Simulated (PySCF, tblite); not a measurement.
# 1-heptanol: geometry, infrared bands, NMR shifts, electronic excitations and core binding energies

Aim: predict the infrared bands, NMR shifts, electronic excitations and core binding energies of 1-heptanol (`CCCCCCCO`).

Programs: tblite 0.8.0 and PySCF 2.14.0, with density-fitted response routines of our own. Each step states its level of theory. These are calculated values for one molecule in the gas phase, unless marked as measured. Atoms count from 0, in the outputs and in this text.

## 1. The molecule as given

24 atoms, charge 0, multiplicity 1; geometry from: force field or distance geometry start.

Bonds of the start (Å): C0–C1 1.52, C1–C2 1.53, C2–C3 1.51, C3–C4 1.51, C4–C5 1.50, C5–C6 1.52, C6–O7 1.40, C0–H8 1.09, C0–H9 1.12, C0–H10 1.12, C1–H11 1.13, C1–H12 1.07, C2–H13 1.14, C2–H14 1.09, C3–H15 1.09, C3–H16 1.13, C4–H17 1.10, C4–H18 1.13, C5–H19 1.12, C5–H20 1.09, C6–H21 1.13, C6–H22 1.09, O7–H23 0.97.

## 2. Optimising the geometry with GFN2-xTB

Job settings and geometry (Å):

```
{"job": {"kind": "relax", "xc": "GFN2-xTB", "basis": "xTB"}, "charge": 0, "multiplicity": 1}
C     -3.646200     0.030200    -0.159900
C     -2.254600    -0.283900    -0.686800
C     -1.372900     0.811900    -0.092600
C      0.073500     0.702500    -0.494400
C      0.652800    -0.599900    -0.006600
C      2.100000    -0.789200    -0.369700
C      2.999000     0.284400     0.215100
O      4.343500     0.092200    -0.114900
H     -4.337200    -0.779400    -0.396600
H     -3.939200     0.988200    -0.655200
H     -3.531900     0.214900     0.936900
H     -1.974400    -1.237900    -0.158000
H     -2.219500    -0.350800    -1.754800
H     -1.737500     1.789000    -0.543100
H     -1.558100     0.917500     0.975300
H      0.219100     0.742200    -1.575000
H      0.576300     1.575200     0.017100
H      0.466000    -0.751900     1.069900
H      0.096900    -1.426700    -0.531400
H      2.442000    -1.750800     0.080200
H      2.168300    -0.857400    -1.459700
H      2.954400     0.109100     1.334200
H      2.733200     1.314100    -0.033500
H      4.734900    -0.723800     0.244600
```

Launch:

```
OMP_NUM_THREADS=1 python probes_run.py task.json out
```

This one command runs all jobs of the session in turn.

**Question.** This job is followed by: GFN2-xTB harmonic vibrations, gas phase; PBE0-D3(BJ)/def2-SVP geometry optimisation, gas phase; GIAO PBE0/pcSseg-1 NMR shielding, non-relativistic, gas phase; TDDFT CAM-B3LYP/def2-SVPD, vertical, gas phase, core orbitals frozen in the response; GIAO B3LYP/pcSseg-1 NMR shielding, non-relativistic, gas phase; delta-SCF UKS SCAN, pcX-2 on the ionised atom, pcseg-1 elsewhere, spin-free X2C. What will the session give for the following? strongest single infrared mode (GFN2-xTB); zero-point energy (GFN2-xTB); point group; rotational constants (main isotopes); 13C shifts against TMS (PBE0/pcSseg-1); 1H shifts against TMS (PBE0/pcSseg-1, means over atoms taken as alike); 17O shifts against H2O (PBE0/pcSseg-1); surface potential, 1st and 99th percentile; lowest singlet (CAM-B3LYP/def2-SVPD); brightest single state of those computed; lowest triplet; vertical ionisation energy (ΔSCF); C1s binding energies, SCAN/pcX-2; O1s binding energies, SCAN/pcX-2; range of the shift of O7.

**Answer**, as computed:

| quantity | value |
| --- | --- |
| strongest single infrared mode (GFN2-xTB) | 356 cm⁻¹, 152 km/mol |
| zero-point energy (GFN2-xTB) | 137.7 kcal/mol |
| point group | C1 |
| rotational constants (main isotopes) | 8.07, 0.57, 0.56 GHz |
| 13C shifts against TMS (PBE0/pcSseg-1) | 65.4, 37.3, 34.5, 30.9, 26.2, 24.3, 16.8 ppm |
| 1H shifts against TMS (PBE0/pcSseg-1, means over atoms taken as alike) | 3.56, 1.37, 1.20, 1.17, 1.15, 1.15, 0.97, -0.44 ppm |
| 17O shifts against H2O (PBE0/pcSseg-1) | 43.5 ppm |
| surface potential, 1st and 99th percentile | -1.65 V and 1.69 V |
| lowest singlet (CAM-B3LYP/def2-SVPD) | 7.01 eV (177 nm), f = 0.006 |
| brightest single state of those computed | state 8, 8.93 eV, f = 0.050 |
| lowest triplet | 6.71 eV |
| vertical ionisation energy (ΔSCF) | 10.29 eV |
| C1s binding energies, SCAN/pcX-2 | C6 291.94, C0 290.51, C5 290.49, C4 290.45, C1 290.43, C3 290.36, C2 290.35 eV |
| O1s binding energies, SCAN/pcX-2 | O7 538.62 eV |
| range of the shift of O7 | 43.5 to 49.5 ppm |

Over 58 steps the energy fell by 0.649 eV; of the close pairs, C2–H13 changed most, 1.136 to 1.093 Å (GFN2-xTB). No mode is imaginary among the 66: a minimum at this level. The strongest single mode, at 356 cm⁻¹, moves mainly H23. Unscaled tight-binding wavenumbers are off by several per cent, some by more. Its intensities can rank the bands wrongly. Over 3 steps the energy fell by 0.066 eV; of the close pairs, C0–H9 changed most, 1.088 to 1.102 Å (PBE0/def2-SVP). No frequency check was run at this level, so the end point may be a saddle. The most deshielded hydrogen is H21, H22 (mean) (hydrogen on an sp3 CH2 bonded to O), at 3.56 ppm: its carbon carries O, hence the downfield position. At PBE0/pcSseg-1: The largest span, 75 ppm, is at C6, where the paramagnetic term is -130 ppm. The orbital energy would give 9.33 eV for ionisation, ΔSCF gives 10.29 eV. The dipole moment, 1.85 D, compares with 1.70 D measured (one conformer here).

**Sources of the measured values.**

From Muller, Mokrushina, Arlt, J. Chem. Eng. Data 57 (2012) 1231, supporting information: dipole moment (phase not stated) 1.7 D.

Time and hardware: 5 of the runs behind this (PySCF; inputs of 24 atoms) needed 22 s to 5.1 min of wall time each (median 41 s), on one thread (processor not recorded). For example: B3LYP/pcSseg-1 NMR shielding, 22 s; PBE0/pcSseg-1 NMR shielding, 30 s; PBE0-D3(BJ)/def2-SVP geometry optimisation, 41 s; TDDFT CAM-B3LYP/def2-SVPD, 5.1 min. The times give a sense of scale, and aren't a controlled comparison.
